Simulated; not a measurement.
**CH₅B₂ClO: a spread of methods and bases**

Aim: run CH₅B₂ClO under a spread of inputs, and see what each costs and gives.

The runs use an electronic-structure code, Gaussian basis; the settings change from run to run.

**1. The geometry**

The geometry comes from an earlier relaxation with PBE0-D4 in a triple-zeta def2 set; it is a stationary point, not always the lowest conformer.

10 atoms, charge 0, spin multiplicity 1.

Atoms are counted from 1 here; the program's logs count them from 0.

Bond lengths: B1–C2 1.537 Å, B1–Cl5 1.803 Å, B1–H6 1.406 Å, B1–H7 1.198 Å, C2–B3 1.526 Å, C2–O4 1.275 Å, B3–H6 1.348 Å, B3–H8 1.203 Å, B3–H9 1.202 Å, O4–H10 0.972 Å. Angles: C2–B1–Cl5 117.4°, C2–B1–H6 90.7°, C2–B1–H7 115.8°, Cl5–B1–H6 106.7°, Cl5–B1–H7 119.1°, H6–B1–H7 99.9°, B1–C2–B3 82.1°, B1–C2–O4 136.7°, B3–C2–O4 141.0°, C2–B3–H6 93.4°, C2–B3–H8 116.0°, C2–B3–H9 115.4°, H6–B3–H8 100.9°, H6–B3–H9 106.6°, H8–B3–H9 119.0°, C2–O4–H10 111.3°, B1–H6–B3 93.8°.

**2. r2SCAN50/aug-cc-pVTZ**

Set apart from the defaults: D4 dispersion, the search for lower states set to off.

in.yaml reads:

```yaml
crystal:
  periodic: [false, false, false]
  atoms:
    - {symbol: B, position_ang: [-0.744595, -0.778313, 0.421145]}
    - {symbol: C, position_ang: [0.263279, -0.245998, -0.609937]}
    - {symbol: B, position_ang: [0.197366, 0.993244, 0.278636]}
    - {symbol: O, position_ang: [0.887109, -0.708615, -1.621556]}
    - {symbol: Cl, position_ang: [-0.184142, -2.079373, 1.535994]}
    - {symbol: H, position_ang: [-0.672454, 0.427794, 1.139207]}
    - {symbol: H, position_ang: [-1.895048, -0.751616, 0.087908]}
    - {symbol: H, position_ang: [-0.460298, 1.908190, -0.141501]}
    - {symbol: H, position_ang: [1.194571, 1.232746, 0.904775]}
    - {symbol: H, position_ang: [1.497313, -0.049158, -1.991669]}
basis:
  gaussian: {orbitals: aug-cc-pVTZ}
hamiltonian: {xc: {name: r2SCAN50}, dispersion: d4}
scf: {lower_state_search: off}
```

Launch:

```
dft run in.yaml --threads 4 --pin off --events-out ev --progress --plain --max-ram 10444MiB
```

The log of the run:

```text
Functional definition: r2SCAN50
  name "r2SCAN50"
  cite "Bursch, Neugebauer, Ehlert & Grimme, J. Chem. Phys. 156, 134105 (2022) doi:10.1063/5.0086040"
  cite "Furness, Kaplan, Ning, Perdew & Sun, J. Phys. Chem. Lett. 11, 8208 (2020) doi:10.1021/acs.jpclett.0c02405"
  cite "Furness, Kaplan, Ning, Perdew & Sun, J. Phys. Chem. Lett. 11, 9248 (2020) doi:10.1021/acs.jpclett.0c03077"
  parent r2scan
  parameter a = 0.5
  parameter k0 = 0.174
  parameter k1 = 0.065
  parameter a1 = 4.9479
  exchange = (1 - a)*r2scan_x(k0 = k0, k1 = k1, a1 = a1) + a*exact_x
  correlation = r2scan_c
these checks for a lower state are left out or cut short: stability, starts, cluster_reference, orbital_swaps, neighbouring_geometries, increment
1712 factors; their error is unknown
mean field evaluation 1: about -17034.0669 eV, gradient 3.8e1 eV
mean field evaluation 2: about -17036.0813 eV, gradient 2.7e1 eV
mean field evaluation 4: about -17037.7839 eV, gradient 1.4e0 eV
mean field evaluation 8: about -17037.7897 eV, gradient 3.9e-2 eV
mean field evaluation 16: about -17037.8282 eV, gradient 2.0e-4 eV
mean field -17037.82818127 eV, -626.1286370069 hartree, gradient 1.5e-6 eV, S^2 0.000000; 0 other end points of the search recorded, 0 dependent functions left out
reference -17037.82819382 eV, -626.1286374680 hartree; 23, 23 occupied and 326, 326 virtual orbitals, 1712 factors
Total energy: -17037.89337693 eV, -626.1310329034 hartree
Checks for a lower state left out: stability, starts, cluster_reference, orbital_swaps, neighbouring_geometries, increment
```

Wall time 5.5 s (4 threads of Arm Neoverse V2, shared host); peak memory 0.91 GiB.

**3. B97M-V/def2-SVPD**

This run has atoms shaken by 0.08 Å.

in.yaml reads:

```yaml
crystal:
  periodic: [false, false, false]
  atoms:
    - {symbol: B, position_ang: [-0.677124, -0.834949, 0.473967]}
    - {symbol: C, position_ang: [0.225113, -0.164177, -0.759692]}
    - {symbol: B, position_ang: [0.243885, 1.195769, 0.281073]}
    - {symbol: O, position_ang: [0.894216, -0.615315, -1.567702]}
    - {symbol: Cl, position_ang: [-0.232747, -2.107080, 1.537122]}
    - {symbol: H, position_ang: [-0.681318, 0.401890, 1.038503]}
    - {symbol: H, position_ang: [-1.819232, -0.790870, 0.019893]}
    - {symbol: H, position_ang: [-0.371080, 1.883140, -0.147540]}
    - {symbol: H, position_ang: [1.359580, 1.216244, 0.942142]}
    - {symbol: H, position_ang: [1.513127, -0.119382, -1.959725]}
basis:
  gaussian: {orbitals: def2-SVPD}
hamiltonian: {xc: {name: B97M-V}}
output: {forces: true}
```

Same command.

The log of the run, shortened:

```text
Functional definition: B97M-V
  name "B97M-V"
  cite "Mardirossian & Head-Gordon, J. Chem. Phys. 142, 074111 (2015) doi:10.1063/1.4907719"
  cite "Becke, J. Chem. Phys. 107, 8554 (1997) doi:10.1063/1.475007"
  cite "Vydrov & Van Voorhis, J. Chem. Phys. 133, 244103 (2010) doi:10.1063/1.3521275"
  # Of w^i u^j: cxij and so on, Table III.
[...]
  gx(w, u) = cx00 + cx01*u + cx02*u^2 + (cx10 + cx11*u)*w
  gss(w, u) = css00 + css02*u^2 + css10*w + (css32*w^3 + css42*w^4)*u^2
  gos(w, u) = cos00 + cos01*u + cos03*u^3 + cos10*w + cos32*w^3*u^2
[...]
      + integral(e_c_pw_mod_opposite_spin*gos(b97_w_opposite, b97_u_opposite)) + vv10(b, c)
1268 factors; their error is unknown
[...]
mean field -17027.19377226 eV, -625.7378296839 hartree, gradient 3.0e-5 eV, S^2 0.000000; 0 other end points of the search recorded, 0 dependent functions left out
[...]
Atom 0 at    -0.677124    -0.834949     0.473967 Å, force    -0.575746     2.627754    -3.732867 eV/Å
Atom 1 at     0.225113    -0.164177    -0.759692 Å, force    -6.053896     4.941377    12.816765 eV/Å
Atom 2 at     0.243885     1.195769     0.281073 Å, force     4.532089    -7.680639     1.435828 eV/Å
Atom 3 at     0.894216    -0.615315    -1.567702 Å, force     2.944289    -8.594039    -6.604622 eV/Å
Atom 4 at    -0.232747    -2.107080     1.537122 Å, force     0.735828    -1.149522     0.935812 eV/Å
Atom 5 at    -0.681318     0.401890     1.038503 Å, force     0.174946     0.538317     0.489887 eV/Å
Atom 6 at    -1.819232    -0.790870     0.019893 Å, force    -0.001175    -0.004188     0.403501 eV/Å
Atom 7 at    -0.371080     1.883140    -0.147540 Å, force    -4.170642     5.430911    -2.082462 eV/Å
Atom 8 at     1.359580     1.216244     0.942142 Å, force    -1.457105     0.256135    -0.972332 eV/Å
Atom 9 at     1.513127    -0.119382    -1.959725 Å, force     3.871412     3.633894    -2.689510 eV/Å
Dipole moment:     0.455283     0.239810    -0.811690 e Å
```

It took 6 s on 4 threads of Arm Neoverse V2, shared host; peak memory 0.26 GiB.

Largest force 15.011 eV/Å, dipole 4.62 D.

**4. PBEsol/x2c-TZVPPall**

Options: D3(BJ) with three-body dispersion.

in.yaml reads:

```yaml
crystal:
  periodic: [false, false, false]
  atoms:
    - {symbol: B, position_ang: [-0.744595, -0.778313, 0.421145]}
    - {symbol: C, position_ang: [0.263279, -0.245998, -0.609937]}
    - {symbol: B, position_ang: [0.197366, 0.993244, 0.278636]}
    - {symbol: O, position_ang: [0.887109, -0.708615, -1.621556]}
    - {symbol: Cl, position_ang: [-0.184142, -2.079373, 1.535994]}
    - {symbol: H, position_ang: [-0.672454, 0.427794, 1.139207]}
    - {symbol: H, position_ang: [-1.895048, -0.751616, 0.087908]}
    - {symbol: H, position_ang: [-0.460298, 1.908190, -0.141501]}
    - {symbol: H, position_ang: [1.194571, 1.232746, 0.904775]}
    - {symbol: H, position_ang: [1.497313, -0.049158, -1.991669]}
basis:
  gaussian: {orbitals: x2c-TZVPPall}
hamiltonian: {xc: {name: PBEsol}, dispersion: d3bjatm}
output: {forces: true}
```

The command is unchanged.

The log of the run, shortened:

```text
Functional definition: PBEsol
  name "PBEsol"
  cite "Perdew et al., Phys. Rev. Lett. 100, 136406 (2008) doi:10.1103/PhysRevLett.100.136406"
  cite "Perdew, Burke & Ernzerhof, Phys. Rev. Lett. 77, 3865 (1996) doi:10.1103/PhysRevLett.77.3865"
  parent pbesol
[...]
1263 factors; their error is unknown
[...]
mean field -17034.68184363 eV, -626.0130112315 hartree, gradient 3.5e-5 eV, S^2 0.000000; 0 other end points of the search recorded, 0 dependent functions left out
[...]
reference -17034.68188821 eV, -626.0130128697 hartree; 23, 23 occupied and 213, 213 virtual orbitals, 1263 factors
Total energy: -17034.76422752 eV, -626.0160387836 hartree
Relativity: scalar
Atom 0 at    -0.744595    -0.778313     0.421145 Å, force     0.330397     0.002914    -0.071017 eV/Å
Atom 1 at     0.263279    -0.245998    -0.609937 Å, force    -0.352745     0.303058     0.536893 eV/Å
Atom 2 at     0.197366     0.993244     0.278636 Å, force    -0.036128    -0.398395    -0.134734 eV/Å
Atom 3 at     0.887109    -0.708615    -1.621556 Å, force    -0.054220    -0.637264    -0.269732 eV/Å
Atom 4 at    -0.184142    -2.079373     1.535994 Å, force     0.003952    -0.032770     0.040128 eV/Å
Atom 5 at    -0.672454     0.427794     1.139207 Å, force    -0.076543     0.087044     0.093272 eV/Å
Atom 6 at    -1.895048    -0.751616     0.087908 Å, force    -0.249141     0.015144    -0.046611 eV/Å
Atom 7 at    -0.460298     1.908190    -0.141501 Å, force    -0.119717     0.184896    -0.039060 eV/Å
Atom 8 at     1.194571     1.232746     0.904775 Å, force     0.181572     0.078004     0.108462 eV/Å
Atom 9 at     1.497313    -0.049158    -1.991669 Å, force     0.372572     0.397370    -0.217602 eV/Å
Dipole moment:     0.353954     0.348291    -0.654506 e Å
```

Wall time 2.2 s (4 threads of Arm Neoverse V2, shared host); peak memory 0.29 GiB.

Largest force 0.710 eV/Å, dipole 3.95 D.

**5. B3LYP5/aug-cc-pVTZ**

Set apart from the defaults: high accuracy.

in.yaml, as its differences from that of step 4:

```diff
@@ -14,4 +14,5 @@
 basis:
-  gaussian: {orbitals: x2c-TZVPPall}
-hamiltonian: {xc: {name: PBEsol}, dispersion: d3bjatm}
+  gaussian: {orbitals: aug-cc-pVTZ}
+hamiltonian: {xc: {name: B3LYP5}}
+accuracy: high
 output: {forces: true}
```

Launched as before.

The log of the run, shortened:

```text
Functional definition: B3LYP5
  name "B3LYP5"
  cite "Stephens, Devlin, Chabalowski & Frisch, J. Phys. Chem. 98, 11623 (1994) doi:10.1021/j100096a001"
  cite "Becke, Phys. Rev. A 38, 3098 (1988) doi:10.1103/PhysRevA.38.3098"
  cite "Lee, Yang & Parr, Phys. Rev. B 37, 785 (1988) doi:10.1103/PhysRevB.37.785"
  cite "Vosko, Wilk & Nusair, Can. J. Phys. 58, 1200 (1980) doi:10.1139/p80-159"
[...]
5154 factors; integrals over basis functions are off by at most 4.0e-9 eV
[...]
mean field -17038.40031889 eV, -626.1496626768 hartree, gradient 7.6e-8 eV, S^2 0.000000; 0 other end points of the search recorded, 0 dependent functions left out
[...]
reference -17038.40036688 eV, -626.1496644402 hartree; 23, 23 occupied and 326, 326 virtual orbitals, 5154 factors
Total energy: -17038.40036688 eV, -626.1496644402 hartree
Atom 0 at    -0.744595    -0.778313     0.421145 Å, force    -0.325969     0.098114    -0.179369 eV/Å
Atom 1 at     0.263279    -0.245998    -0.609937 Å, force    -0.232584     0.116219     0.325779 eV/Å
Atom 2 at     0.197366     0.993244     0.278636 Å, force     0.074506     0.301620     0.057662 eV/Å
Atom 3 at     0.887109    -0.708615    -1.621556 Å, force     0.178912    -0.138709    -0.305302 eV/Å
Atom 4 at    -0.184142    -2.079373     1.535994 Å, force     0.083226    -0.295990     0.228759 eV/Å
Atom 5 at    -0.672454     0.427794     1.139207 Å, force     0.037521    -0.012603    -0.052582 eV/Å
Atom 6 at    -1.895048    -0.751616     0.087908 Å, force     0.112109    -0.031651     0.035549 eV/Å
Atom 7 at    -0.460298     1.908190    -0.141501 Å, force     0.076111    -0.051122     0.027757 eV/Å
Atom 8 at     1.194571     1.232746     0.904775 Å, force    -0.079251     0.003161    -0.056219 eV/Å
Atom 9 at     1.497313    -0.049158    -1.991669 Å, force     0.075420     0.010961    -0.082034 eV/Å
Dipole moment:     0.343214     0.367209    -0.685528 e Å
```

Run time: 45 s. Hardware: 4 threads of Arm Neoverse V2, shared host; peak memory 4.1 GiB.

Largest force 0.417 eV/Å, dipole 4.08 D.

(Continued in part 2 of 2.)
